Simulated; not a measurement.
# Cs2RbNF6 (Fm-3m): band structure, by script

Does Cs2RbNF6 (Fm-3m) have a gap, and where are its band edges? Aim: a band structure, for Cs2RbNF6 (Fm-3m), run from a script.

Program: an electronic-structure code, driven from Python. Level of theory: DFT LDA, plane waves, PAW. These are calculated values, not measurements.

## 1. The structure

Symmetry: Fm-3m, No. 225, cubic system. The conventional cell has a = 9.132 Å, b = 9.132 Å, c = 9.132 Å, α = 90.00°, β = 90.00°, γ = 90.00°. Cs (site symmetry -43m) has 12 F at 3.26 Å as nearest neighbours. Around Rb (site symmetry m-3m) lie 6 F at 2.71 Å. N (site symmetry m-3m) is surrounded by 6 F at 1.85 Å. Around F (site symmetry 4mm) lie 1 N at 1.85 Å.

The script holds or builds the structure itself.

## 2. Script

Contents of cs2rbnf6.py:

```python
"""Bands of Cs2RbNF6 along a path through the zone."""

from collections import defaultdict

import dft as az
import numpy as np

vectors = np.array([
    [0.0, 4.566125, 4.566125],
    [4.566125, 0.0, 4.566125],
    [4.566125, 4.566125, 0.0],
])
xtal = (
    az.Lattice.of(vectors)
    .atom("Cs", [0.25, 0.25, 0.25])
    .atom("Cs", [0.75, 0.75, 0.75])
    .atom("Rb", [0.5, 0.5, 0.5])
    .atom("N", [0.0, 0.0, 0.0])
    .atom("F", [0.202711, 0.797289, 0.797289])
    .atom("F", [0.202711, 0.797289, 0.202711])
    .atom("F", [0.797289, 0.202711, 0.797289])
    .atom("F", [0.797289, 0.797289, 0.202711])
    .atom("F", [0.202711, 0.202711, 0.797289])
    .atom("F", [0.797289, 0.202711, 0.202711])
)

# vertices of the path, as fractions of the reciprocal vectors
path = [
    ("K", (0.375, 0.375, 0.75)),
    ("G", (0.0, 0.0, 0.0)),
    ("L", (0.5, 0.5, 0.5)),
    ("W", (0.5, 0.25, 0.75)),
    ("X", (0.5, 0.0, 0.5)),
]
model = (
    xtal.calculation()
    .functional("lda")
    .pseudopotentials("paw")
    .basis(17 * az.Ha)
    .kpoints(3, 3, 3)
    .occupations("fixed")
    .band_structure([point for _, point in path], intervals=8)
    .scf(extra_bands=6)
    .density_of_states(energy_step=0.05, projected=True)
)
session = model.session()
planned = session.plan(threads=1)
done = planned.execute()
r = done.report

n_atoms = len(r["lattice"]["sites"])
print("F =", round(r["free_energy_ev"], 4), "eV for", n_atoms, "atoms")
print("E(sigma -> 0) =", round(r["energy_sigma0_ev"], 4), "eV, TS =", round(r["entropy_ts_ev"], 5), "eV")
print("closed by", r["closed_by"], "after", r["n_iterations"], "iterations")

dos = done.density_of_states()
energy = np.asarray(dos.energies_ev) - dos.fermi_ev
projected = done.projected_density_of_states()
by_shell = defaultdict(float)
for site in projected.sites:
    for shell in site.shells:
        for part in shell.curves:
            by_shell[f"{site.species} {'spdf'[shell.l]}"] += np.sum(part.g_bin_mean_per_ev, axis=0)
print("E - E_F  " + " ".join(f"{name:>7s}" for name in by_shell))
for e in np.arange(-8, 8 + 0.1, 1.0):
    print(f"{e:7.1f}  " + " ".join(f"{np.interp(e, energy, curve):7.3f}" for curve in by_shell.values()))

print(len(r["kpoints_frac"]), "irreducible k-points (fractions, weight)")
for k, weight in list(zip(r["kpoints_frac"], r["kweights"]))[:8]:
    print("  {:8.4f} {:8.4f} {:8.4f}".format(*k), f"{weight:10.6f}")

bands = done.band_structure()
fermi = bands.fermi_energy_ev
print(f"zero of the bands: {fermi:.3f} eV, the Fermi level found on the SCF mesh")
levels = bands.channels[0].eigenvalues_ev - fermi
filled = round(r["n_electrons"]) // 2
valence, conduction = levels[:, filled - 1], levels[:, filled]
print("k (fractions)              top valence  bottom conduction (eV)")
for k, lo, hi in zip(bands.kpoints_frac, valence, conduction):
    print(f"{k[0]:7.3f} {k[1]:7.3f} {k[2]:7.3f} {lo:12.3f} {hi:13.3f}")
print(f"on this path: least direct gap {np.min(conduction - valence):.3f} eV, least gap {conduction.min() - valence.max():.3f} eV")
```

## 3. The run

Run with:

```
python cs2rbnf6.py
```

Standard output:

```text
F = -19315.9879 eV for 10 atoms
E(sigma -> 0) = -19315.9879 eV, TS = 0.0 eV
closed by deck_thresholds after 8 iterations
E - E_F     Cs s    Cs p    Rb s    Rb p     N s     N p     F s     F p
   -8.0    0.000   0.000   0.000   0.000   0.000   0.000   0.000   0.000
   -7.0    0.000   0.000   0.000   0.000   0.000   0.000   0.000   0.000
   -6.0    0.000   0.000   0.000   0.000   0.000   0.000   0.000   0.000
   -5.0    0.150  28.705   0.043   0.340   0.000   0.620   0.082   2.442
   -4.0    0.000   0.000   0.000   0.000   0.000   0.000   0.000   0.000
   -3.0    0.000   0.000   0.000   0.000   0.000   0.000   0.000   0.000
   -2.0    0.476   0.453   0.027   0.028   0.001   0.001   0.014  19.683
   -1.0    0.049   0.441   0.018   0.026   0.001   0.028   0.005  14.673
    0.0    0.022   0.011   0.050   0.118   1.461   0.012   0.024   7.336
    1.0    0.000   0.000   0.000   0.000   0.000   0.000   0.000   0.000
    2.0    0.000   0.000   0.000   0.000   0.000   0.000   0.000   0.000
    3.0    0.003   0.002   0.019   0.001   0.000   0.478   0.024   0.313
    4.0    0.000   0.000   0.000   0.000   0.000   0.000   0.000   0.000
    5.0    0.000   0.000   0.000   0.000   0.000   0.000   0.000   0.000
    6.0    0.000   0.000   0.000   0.000   0.000   0.000   0.000   0.000
    7.0    0.305   0.010   0.133   0.002   0.013   0.005   0.045   0.034
    8.0    7.261   0.090   0.000   0.066   0.000   0.003   0.168   0.612
[...]
  0.375   0.375   0.750       -0.086         3.146
  0.328   0.328   0.656       -0.031         3.079
  0.281   0.281   0.563        0.003         3.032
  0.234   0.234   0.469       -0.002         3.022
  0.188   0.188   0.375       -0.048         3.051
  0.141   0.141   0.281       -0.123         3.108
  0.094   0.094   0.187       -0.208         3.172
  0.047   0.047   0.094       -0.279         3.221
  0.000   0.000   0.000       -0.308         3.240
  0.062   0.062   0.062       -0.288         3.230
  0.125   0.125   0.125       -0.237         3.202
  0.188   0.188   0.188       -0.168         3.161
  0.250   0.250   0.250       -0.093         3.110
  0.312   0.312   0.312       -0.022         3.059
  0.375   0.375   0.375        0.038         3.014
  0.438   0.438   0.438        0.077         2.984
  0.500   0.500   0.500        0.091         2.973
  0.500   0.469   0.531        0.085         2.981
  0.500   0.438   0.562        0.065         3.001
  0.500   0.406   0.594        0.037         3.026
  0.500   0.375   0.625        0.005         3.046
  0.500   0.344   0.656       -0.026         3.058
  0.500   0.313   0.688       -0.051         3.065
  0.500   0.281   0.719       -0.068         3.068
  0.500   0.250   0.750       -0.074         3.069
  0.500   0.219   0.719       -0.079         3.076
  0.500   0.188   0.688       -0.092         3.098
  0.500   0.156   0.656       -0.111         3.130
  0.500   0.125   0.625       -0.133         3.167
  0.500   0.094   0.594       -0.154         3.203
  0.500   0.062   0.562       -0.171         3.234
  0.500   0.031   0.531       -0.182         3.254
  0.500   0.000   0.500       -0.186         3.261
on this path: least direct gap 2.881 eV, least gap 2.881 eV
```

Wall time 5.3 s (1 thread of Intel Xeon 6975P-C (Granite Rapids), shared host); peak memory 0.55 GiB.

Lines on the test bed's own set-up are left out of the output.

## 4. The run's own record

From the engine's report, whether the script printed it or not:

```csv
item,value
SCF cycles in all,8
k-points solved,4
plane waves,4285
bands,43
valence electrons,74
free energy (eV),-19315.98794
Fermi level (eV),2.085
"lowest empty less highest filled level on the mesh, by band count (eV)",3.043
```

## 5. The bands that the run computed

The run's results hold a band table, bands.tsv.

bands.tsv at the labelled points (eV, zero at the valence-band top; the bands nearest the gap):

| point | band 34 | band 35 | band 36 | band 37 | band 38 | band 39 | band 40 | band 41 |
| --- | --- | --- | --- | --- | --- | --- | --- | --- |
| K | -0.74 | -0.73 | -0.64 | -0.18 | 3.05 | 3.10 | 3.18 | 7.50 |
| Γ | -0.62 | -0.62 | -0.62 | -0.40 | 3.15 | 3.15 | 3.15 | 6.12 |
| L | -0.68 | -0.66 | -0.66 | 0.00 | 2.88 | 3.02 | 3.02 | 7.55 |
| W | -0.77 | -0.67 | -0.67 | -0.17 | 2.98 | 3.18 | 3.18 | 7.55 |
| X | -0.76 | -0.76 | -0.63 | -0.28 | 3.17 | 3.17 | 3.19 | 7.51 |

Highest filled and lowest empty level along the path:

```
distance (1/Å)  highest filled (eV)  lowest empty (eV)
          0.00                -0.18               3.05
          0.36                -0.14               2.96
          0.73                -0.40               3.15
          1.03                -0.18               3.02
          1.33                 0.00               2.88
          1.57                -0.09               2.95
          1.81                -0.17               2.98
          1.98                -0.22               3.08
          2.16                -0.28               3.17
```

## 6. Density of states

From dos.tsv among the run's results, states per cell in windows of 2 eV from the Fermi level (on a coarse mesh the curve is spiky, and it ends where the bands solved end):

```csv
from,to,states
-10,-8,0.00
-8,-6,6.00
-6,-4,18.00
-4,-2,1.06
-2,0,28.94
0,2,0.00
2,4,6.00
4,6,0.00
6,8,5.88
```

## 7. Results

| quantity | value |
| --- | --- |
| free energy | -19315.9879 eV (-1931.5988 eV/atom) |
| gap on the path | 2.88 eV, direct |
| valence top / conduction bottom | at L / at L |

**Reading.** Along this path the gap is 2.88 eV and direct, from the valence top at L to the conduction bottom at L. No spin-orbit coupling was included, so the levels of the heavy atoms aren't split. What to keep in mind:
- Along an axis with an odd division the mesh misses the point at one half; a gap read on a finite mesh is an upper bound on this functional's gap.
- The Fermi level of a run with fixed occupations marks the highest occupied state on its mesh, not mid-gap.
- Projections exist only for the shells that the potentials hold, some of them semicore, and samples at single energies can miss narrow peaks.
- The empty d shell of the heavier alkali and alkaline-earth atoms, which makes much of a conduction band, may have no channel.
- The structure comes from a database of computed cells and needn't be a stable or known phase.
- Gaps and levels are Kohn-Sham values on a finite set of k-points, without spin-orbit coupling.
- The computed bands are complete only to about 7.2 eV above the Fermi level; beyond that the density of states is undercounted.
